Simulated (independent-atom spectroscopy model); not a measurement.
# NbP2: what X-rays and electrons would show

Aim: from the formula and density of NbP2, work out its attenuation of X-rays, its X-ray refractive index, its fluorescence spectrum and its thin-foil X-ray spectrum.

The numbers are computed with independent-atom spectroscopy model (version 2): independent atoms, textbook formulas over atomic cross sections; no chemical shifts or fine structure; level and line energies, yields and scattering factors come from tables.

**1. What is given**

```
formula          : NbP2
density          : 5.29 g/cm³ (from a DFT-relaxed cell)
molar mass       : 154.85 g/mol
atoms per volume : 61.7 per nm³
```

| element | atoms (%) | mass (%) |
| --- | --- | --- |
| Nb | 33.3 | 60.0 |
| P | 66.7 | 40.0 |

**2. How far X-rays get**

Model: mass attenuation by the mixture rule over the Elam, Ravel and Sieber tables (photoabsorption, coherent and incoherent scattering); narrow-beam half-value layer.

The inputs of this calculation:

```json
{
  "elements": ["Nb", "P"],
  "counts": [1, 2],
  "density": 5.29,
  "photon_energy": [17.48, 20, 80, 122.1, 140.5, 142.0, 150, 196.0, 239.0, 300]
}
```

Units: density in g/cm³, photon_energy in keV.

**3. Optical constants in the X-ray range**

Model: refractive index n = 1 - delta + i beta from Henke atomic scattering factors, independent atoms (rough under about 100 eV); 1/e length of the intensity, critical angle sqrt(2 delta) where beta is under 0.3 delta.

The inputs of this calculation:

```json
{
  "elements": ["Nb", "P"],
  "counts": [1, 2],
  "density": 5.29,
  "photon_energy": [91.84, 392.4, 475.0, 920.0, 2293.2, 2984.3, 5414.7, 6403.8]
}
```

Units: density in g/cm³, photon_energy in eV.

**4. X-ray fluorescence of a thick sample**

Model: primary fluorescence of a thick sample under monochromatic X-rays (Sherman equation, cascade cross sections of xraylib); no secondary enhancement or detector response; lines over 1 keV and 0.3 percent, close pairs merged; depth is the 1/e depth of the way in and out.

The inputs of this calculation:

```json
{
  "elements": ["Nb", "P"],
  "counts": [1, 2],
  "density": 5.29,
  "photon_energy": 15.0,
  "incidence_angle": 90,
  "take_off_angle": 30
}
```

Units: density in g/cm³, photon_energy in keV, incidence_angle in degrees, take_off_angle in degrees.

**5. X-ray lines from a thin foil**

Model: thin-foil X-ray emission: photons = atoms x relativistic binary-encounter-Bethe cross section (averaged denominator) with Coster-Kronig feeding x tabulated yield and branching; no absorption or detector response; main K, L (from Ca) and M (from Gd) lines over 0.5 percent, close pairs merged.

The inputs of this calculation:

```json
{
  "elements": ["Nb", "P"],
  "counts": [1, 2],
  "density": 5.29,
  "beam_energy": 100.0,
  "range_end": 10
}
```

Units: density in g/cm³, beam_energy in keV, range_end in keV.

What does the calculation give? Wanted: strongest fluorescence line; depth of that line; strongest thin-foil line.

**Answer**, as computed:

| quantity | value |
| --- | --- |
| half-value layer at 17.48 and 300.0 keV | 0.0954 and 10.6 mm |
| δ, β at 6403.8 eV | 2.49e-05, 1.75e-06 |
| 1/e length at 6403.8 eV | 8.80 μm |
| critical angle there | 0.404° |
| strongest fluorescence line | P Kα1+2, 2.010 keV |
| depth of that line | 1.44 μm |
| strongest thin-foil line | P Kα1+2, 2.010 keV |

**Reading.** Compton scattering overtakes photoabsorption between 150.0 and 196.0 keV. μ/ρ rises across an edge between 17.48 and 20 keV. From 91.84 to 6403.8 eV the 1/e length grows by a factor of 33. The strongest feature of the fluorescence is P Kα1+2 at 2.010 keV. With 67 % of the atoms, P carries 57 % of the listed signal. P Kβ1+3 and Nb Lα1+2 lie only 30 eV apart and may overlap, as may others. In the thin-foil spectrum the strongest is P Kα1+2 at 2.010 keV; P gives 53 % of the summed signal with 67 % of the atoms. These are estimates from free-atom data; close to edges a real sample differs.
